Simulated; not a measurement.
# BeTe: single points about a listed cell, part 2 of 2

Each case is one self-consistent run.

DFT PBE, scalar-relativistic, plane waves, PAW. Earlier steps stand in the parts before.

## Step 6: A change within a subgroup

The COD entry's cell or inner coordinates are ideal or old and differ from later refinements, so a difference from it is no clean test against experiment.

What differs from the listed cell: strain xx, yy, zz, yz, xz, xy = +2.4, +2.4, +2.4, +1.0, -1.0, -1.0 %; atoms moved by 0.15 Å root mean square, at most 0.15 Å.

input.yaml reads:

```yaml
crystal:
  lattice:
    - [-0.0554, 2.862795, 2.862795]
    - [2.807395, 0.0, 2.807395]
    - [2.807395, 2.807395, 0.0]
  atoms:
    - { symbol: Be, position: [-0.0468966825, 0.0156322275, 0.0156322275] }
    - { symbol: Te, position: [0.7968966825, 0.7343677725, 0.7343677725] }
basis:
  ecutwfc: 420
kpoints:
  mp_grid: { grid: [8, 8, 8] }
hamiltonian:
  xc: pbe
scf:
  occupations: { method: gaussian, width: 0.02 }
output:
  forces: true
  stress: true
  eigenvalues: true
  populations: true
```

Started as:

```bash
$ dft run input.yaml --threads 1 --pin off --max-ram 1331MiB --backend cpu --events-out ev --progress --plain --runs-dir out
```

The program printed, cut to the lines that bear on the results:

```text
Warning: RAYON_NUM_THREADS=1 ignored (pool sized by the plan → 1); use --threads N
[...]
Pseudopotentials: kind: paw
Pseudopotential: Be, paw, valence charge 2, recommended cutoff 420 eV (normal), Be.paw
Pseudopotential: Te, paw, valence charge 16, recommended cutoff 420 eV (normal), Te.paw
Functional definition: PBE
[...]
Crystal: 2 atoms, lattice volume = 45.563 Å³
Basis set: ecut = 420 eV, 905 PW (Γ), exchange–correlation on 60×54×54 points (8 copies of the dense FFT grid, shifted against one another)
Bands: 13, of which v1, the nominal top of the filled ones, is band 9 counted from 1 (8 counted from 0)
Symmetry: 6 space group operations
Space group: R3m (ITA 160), of the structure as read, at distance tolerance 3.6e-5 Å
k-points: 65 of 512 (time reversal used)
[...]
SCF iter   1: F=—  HF=-7073.218344 eV  |F-HF|=—  |Δ(HF+E_count)|=         —  Δρ=8.34e-4  dr2=3.09e-4  ethr=1.77e-3  ⟨swp⟩=7.1  Hψ=5685  notcnv=0
[...]
SCF iter   6: F=-7073.218199 eV  HF=-7073.218199 eV  |F-HF|=2.02e-8  |Δ(HF+E_count)|=   2.89e-7  Δρ=5.40e-6  dr2=2.53e-8  ethr=5.56e-10  ⟨swp⟩=3.6  Hψ=3631  notcnv=0
[...]
SCF converged after 6 iterations
Free energy (F): -7073.218199 eV
[...]
E sigma→0 (E₀):  -7073.218199 eV
Fermi energy:    8.359359 eV
[...]
--- Forces (eV/Å), atoms counted from 1 ---
  atom   1  Be    -0.58214216     0.58214216     0.58214216
  atom   2  Te     0.58213246    -0.58213246    -0.58213246
[...]
--- Stress (GPa, compression-positive) ---
        2.109970       1.763168       1.763168
        1.763168       2.109970      -1.763168
        1.763168      -1.763168       2.109970
  P = ⅓ Tr σ = 2.1100 GPa (21.100 kbar)
--- Band table (eV; the first three rows and the last of 65) ---
  k-point 0: bands = ["-29.0648", "-29.0648", "-29.0255", "-29.0248", "-29.0248", "-5.0708", "6.6480", "6.6480", "7.6388", "10.4287", "11.0050", "11.1726", "11.1726"]
[...]
--- Löwdin populations: 2 sites ---
  site symbol       q [e]
     0     Be      0.6935
     1     Te     16.9221
  spilling = 0.021359 (of n_electrons = 18.000000)
```

Run time: 8.7 s. Hardware: 1 thread of an x86-64 CPU, shared host; peak memory 0.35 GiB.

Site by site:

| atom | Löwdin electrons |
| --- | --- |
| Be1 | 0.69 |
| Te2 | 16.92 |

The Löwdin counts miss 0.38 of the 18 electrons, which the atomic orbitals do not span, so they are no charges.

## Step 7: A distortion of lower symmetry

The change: strain xx, yy, zz, yz, xz, xy = -5.7, +0.3, +0.3, +0.0, +0.0, +0.0 %.

input.yaml reads:

```yaml
crystal:
  lattice:
    - [0.0, 2.7783654, 2.7783654]
    - [2.6121654, 0.0, 2.7783654]
    - [2.6121654, 2.7783654, 0.0]
  atoms:
    - { symbol: Be, position: [0.0, 0.0, 0.0] }
    - { symbol: Te, position: [0.75, 0.75, 0.75] }
basis:
  ecutwfc: 420
kpoints:
  mp_grid: { grid: [8, 8, 8] }
hamiltonian:
  xc: pbe
scf:
  occupations: { method: gaussian, width: 0.02 }
output:
  forces: true
  stress: true
  eigenvalues: true
```

Started as:

```bash
$ dft run input.yaml --threads 1 --pin off --max-ram 1331MiB --backend cpu --events-out ev --progress --plain --runs-dir out
```

The program printed, cut to the lines that bear on the results:

```text
Warning: RAYON_NUM_THREADS=1 ignored (pool sized by the plan → 1); use --threads N
[...]
Pseudopotentials: kind: paw
Pseudopotential: Be, paw, valence charge 2, recommended cutoff 420 eV (normal), Be.paw
Pseudopotential: Te, paw, valence charge 16, recommended cutoff 420 eV (normal), Te.paw
Functional definition: PBE
[...]
Crystal: 2 atoms, lattice volume = 40.328 Å³
Basis set: ecut = 420 eV, 805 PW (Γ), exchange–correlation on 54×54×54 points (8 copies of the dense FFT grid, shifted against one another)
Bands: 13, of which v1, the nominal top of the filled ones, is band 9 counted from 1 (8 counted from 0)
Symmetry: 8 space group operations
Space group: I-4m2 (ITA 119), of the structure as read, at distance tolerance 3.4e-5 Å
k-points: 59 of 512 (time reversal used)
[...]
SCF iter   1: F=—  HF=-7073.303375 eV  |F-HF|=—  |Δ(HF+E_count)|=         —  Δρ=6.46e-4  dr2=1.45e-4  ethr=1.77e-3  ⟨swp⟩=6.6  Hψ=4966  notcnv=0
[...]
SCF iter   6: F=-7073.303160 eV  HF=-7073.303160 eV  |F-HF|=1.01e-7  |Δ(HF+E_count)|=   1.86e-7  Δρ=1.24e-5  dr2=9.04e-8  ethr=5.56e-10  ⟨swp⟩=3.0  Hψ=3037  notcnv=0
[...]
SCF converged after 6 iterations
Free energy (F): -7073.303160 eV
[...]
E sigma→0 (E₀):  -7073.303160 eV
Fermi energy:    9.679472 eV
[...]
--- Forces (eV/Å), atoms counted from 1 ---
  atom   1  Be     0.00000000     0.00000000    -0.00000000
  atom   2  Te     0.00000000     0.00000000    -0.00000000
[...]
--- Stress (GPa, compression-positive) ---
       10.794916       0.000000       0.000000
        0.000000       7.307854      -0.000000
        0.000000      -0.000000       7.307854
  P = ⅓ Tr σ = 8.4702 GPa (84.702 kbar)
--- Band table (eV; the first three rows and the last of 59) ---
  k-point 0: bands = ["-27.6073", "-27.6023", "-27.6023", "-27.5897", "-27.5804", "-4.1545", "8.7490", "8.7490", "9.0777", "12.3314", "12.4633", "12.4633", "13.4442"]
[...]
```

Wall time 6.3 s (1 thread of an x86-64 CPU, shared host); peak memory 0.35 GiB.

## Step 8: Changed: basis.precision f64, eigensolver.kind davidson

input.yaml: that of step 7 with these lines changed.

```diff
@@ -10,2 +10,3 @@
   ecutwfc: 420
+  precision: f64
 kpoints:
@@ -16,5 +17,6 @@
   occupations: { method: gaussian, width: 0.02 }
+  eigensolver: { kind: davidson }
 output:
   forces: true
+  eigenvalues: true
   stress: true
-  eigenvalues: true
```

Started as:

```bash
$ dft run input.yaml --threads 1 --pin off --max-ram 1331MiB --backend cpu --events-out ev --progress --plain --runs-dir out
```

The program printed:

```text
Warning: RAYON_NUM_THREADS=1 ignored (pool sized by the plan → 1); use --threads N
Engine: dft, x86_64-unknown-linux-gnu
Pseudopotentials: kind: paw
Pseudopotential: Be, paw, valence charge 2, recommended cutoff 420 eV (normal), Be.paw
Pseudopotential: Te, paw, valence charge 16, recommended cutoff 420 eV (normal), Te.paw
Functional definition: PBE
  parameter kappa = 0.804
  parameter beta = 0.06672455060314922
  exchange = pbe_x(kappa = kappa, mu = beta*pi^2/3)
  correlation = pbe_c(beta = beta)
Crystal: 2 atoms, lattice volume = 40.328 Å³
Basis set: ecut = 420 eV, 805 PW (Γ), exchange–correlation on 54×54×54 points (8 copies of the dense FFT grid, shifted against one another)
Bands: 13, of which v1, the nominal top of the filled ones, is band 9 counted from 1 (8 counted from 0)
Symmetry: 8 space group operations
Space group: I-4m2 (ITA 119), of the structure as read, at distance tolerance 3.4e-5 Å
k-points: 59 of 512 (time reversal used)
Non-local potential: Be, projectors of the file, l = 0: 2, l = 1: 2, l = 2: 1
Non-local potential: Te, projectors of the file, l = 0: 2, l = 1: 2, l = 2: 2, l = 3: 2
PAW form: soft (Blöchl's): semilocal exchange-correlation on the pseudo side does not see the compensation charge
PAW one-centre angular grid: Be, 110 points (default); XC on 64 Gauss nodes
PAW one-centre angular grid: Te, 590 points (default); XC on 64 Gauss nodes
Initial density: superposition of atomic densities (neutral atoms: chi_scale 0, normalization atom), corrected by the library's trained network
Initial wavefunctions: pseudopotential atomic-orbital guess
Functional: x = pbe(κ = 0.804, μ = 0.2195149727645171), c = pbe(β = 0.06672455060314922)
SCF iter   1: F=—  HF=-7073.302776 eV  |F-HF|=—  |Δ(HF+E_count)|=         —  Δρ=4.73e-4  dr2=6.36e-5  ethr=1.77e-3  ⟨swp⟩=8.9  Hψ=3788  notcnv=0
preconditioner: auto → none  [insulator: Δε(μ)=1.202 eV  Ē_g=10.837 eV  σ=0.020 eV  W_gap=1.00  n_scr=12 (ndim 8)  ℏωp=16.5 eV  f_vac=0.005  D(μ)=0.00/eV (n_scr^D=0)  ε∞_Penn≈3.3]
SCF iter   2: F=—  HF=-7073.303118 eV  |F-HF|=—  |Δ(HF+E_count)|=   3.42e-4  Δρ=2.29e-4  dr2=1.07e-5  ethr=3.53e-7  ⟨swp⟩=4.5  Hψ=2733  notcnv=0  defer=3
iter 3 solved again at ethr=2.99e-9 eV; its pass at ethr=5.96e-8 eV (dr2=5.39e-7 eV) is discarded
SCF iter   3: F=—  HF=-7073.303158 eV  |F-HF|=—  |Δ(HF+E_count)|=   4.02e-5  Δρ=4.72e-5  dr2=5.53e-7  ethr=2.99e-9  ⟨swp⟩=2.1  Hψ=2727  notcnv=0
automatic band count: iteration 3 solves 12 bands in place of 13: the levels show a gap, and the empty bands left out lie too high to hold charge; the band table lists the bands solved (type scf.n_extra_bands for more)
iter 4 did not close the SCF: its close was put off for the readings that it lacked (scf_convergence_deferred on its scf_iter line)
SCF iter   4: F=-7073.303160 eV  HF=-7073.303160 eV  |F-HF|=8.94e-8  |Δ(HF+E_count)|=   1.65e-6  Δρ=9.84e-6  dr2=1.83e-8  ethr=2.99e-9  ⟨swp⟩=3.0  Hψ=1475  notcnv=0
iter 5 did not close the SCF: its close was put off for the readings that it lacked (scf_convergence_deferred on its scf_iter line)
SCF iter   5: F=-7073.303160 eV  HF=-7073.303160 eV  |F-HF|=1.06e-9  |Δ(HF+E_count)|=   1.05e-7  Δρ=2.35e-6  dr2=1.32e-9  ethr=1.02e-10  ⟨swp⟩=3.3  Hψ=1786  notcnv=0
SCF iter   6: F=-7073.303160 eV  HF=-7073.303160 eV  |F-HF|=4.03e-10  |Δ(HF+E_count)|=  5.98e-10  Δρ=7.31e-7  dr2=1.19e-10  ethr=7.32e-12  ⟨swp⟩=3.1  Hψ=1768  notcnv=0
SCF 1 converged in 6 iterations: F = -7073.303160 eV  dr2 = 1.19e-10
  Residual-converged pass: ⟨swp⟩=1.8  Hψ=804  notcnv=0  max |occ|·‖R‖ = 6.6e-6 eV (tolerance 6.7e-6 eV)  dr2=1.21e-10  dr2_onsite=3.60e-11  max |Δocc| = 0.0e0
SCF converged after 6 iterations
Free energy (F): -7073.303160 eV
Harris-Foulkes:  -7073.303160 eV  (|F-HF|=4.03e-10)
Internal energy: -7073.303160 eV  (E = F + TS)
E sigma→0 (E₀):  -7073.303160 eV
Fermi energy:    9.679513 eV
--- Per-component energies (eV) ---
  E_band       = -247.331431
  E_kinetic    = 202.703568
  E_local      = -1281.547828  (includes V_loc(G=0)·N_el)
  E_nonlocal   = -304.689464
  E_hartree    = 822.444760
  E_xc         = -144.559552
  E_vxc        = -125.722577  (∫ρ·V_xc dr)
  E_paw        = -4722.917355  (= ΣΔE_a)
  E_vpaw       = -382.964466  (= ΣTr[D̂ρ^β])
  E_aug_tail   = -0.000178  (compensation charges beyond the density's cutoff)
  E_ewald      = -1644.737111
  E_smearing   = -0.000000  (= −TS)
  E_closure    = 0.000000  (closes the sum)
  Σ components = -7073.303160   (vs F -7073.303160, Δ=0.00e0)
--- Forces (eV/Å), atoms counted from 1 ---
  atom   1  Be     0.00000000     0.00000000    -0.00000000
  atom   2  Te     0.00000000     0.00000000    -0.00000000
  max |Σ_I F_I| component: 1.25e-16 eV/Å
--- Stress (GPa, compression-positive) ---
       10.794354       0.000000       0.000000
        0.000000       7.307061       0.000000
        0.000000       0.000000       7.307061
  P = ⅓ Tr σ = 8.4695 GPa (84.695 kbar)
--- Band table (eV; the first three rows and the last of 59) ---
  k-point 0: bands = ["-27.6066", "-27.6016", "-27.6016", "-27.5890", "-27.5797", "-4.1544", "8.7490", "8.7490", "9.0778", "12.3313", "12.4632", "12.4632"]
  k-point 1: bands = ["-27.6062", "-27.6008", "-27.6008", "-27.5888", "-27.5798", "-3.9839", "7.4031", "8.4331", "8.7299", "12.4637", "12.8450", "12.8598"]
  k-point 2: bands = ["-27.6052", "-27.5992", "-27.5991", "-27.5877", "-27.5798", "-3.5071", "5.1846", "7.8619", "8.2778", "12.3217", "13.3032", "13.5157"]
  k-point 58: bands = ["-27.5992", "-27.5970", "-27.5960", "-27.5889", "-27.5786", "-1.9699", "3.7837", "4.6255", "5.0975", "14.7558", "14.8344", "15.1869"]
```

It took 9.3 s on 1 thread of an x86-64 CPU, shared host; peak memory 0.34 GiB.

| run | ending | energy change | pressure (GPa) | gap (eV) | force (eV/Å) | cycles | time |
| --- | --- | --- | --- | --- | --- | --- | --- |
| step 7 | converged | 0 | 8.5 | 1.20 | 0.00 | 6 | 6.3 s |
| variant | converged | 0.0 meV/atom | 8.5 | 1.20 | 0.00 | 6 | 9.3 s |

Energy and cycle count are those of the reference, so the change (arithmetic precision and solver) left the result and the number of cycles as they were. Cost: 9.3 s against 6.3 s.

## Step 9: All points side by side

The summary covers parts 1 to 2.

```
step                                  case  energy (meV/atom)  pressure (GPa)  largest force (eV/Å)  gap on the mesh (eV)
   2            a change within a subgroup               +0.0            -0.2                  0.87                  1.91
   4  a distortion that keeps the symmetry             +108.1            15.1                  0.00                  1.53
   6            a change within a subgroup              +66.6             2.1                  1.01                  1.44
   7        a distortion of lower symmetry              +24.1             8.5                  0.00                  1.20
```

Energies are counted from step 2, with the smearing taken to zero. 

Among the distorted cells of the listed formula and level the largest force, 1.01 eV/Å, comes in step 6, shared by 2 atoms. The pressure is 15.1 GPa in the smallest cell and -0.2 GPa in the largest; between them shape and moved atoms count too. Among the distorted cells of the listed formula and level the gap runs from 1.20 eV to 1.91 eV. Spin-orbit coupling is left out, which matters for the bands of Te.

These are semilocal Kohn-Sham gaps, which aren't the measured quantity. Such gaps usually fall short of the measured ones; spin-orbit coupling, left out here, narrows gaps with Te, so the two errors partly cancel.
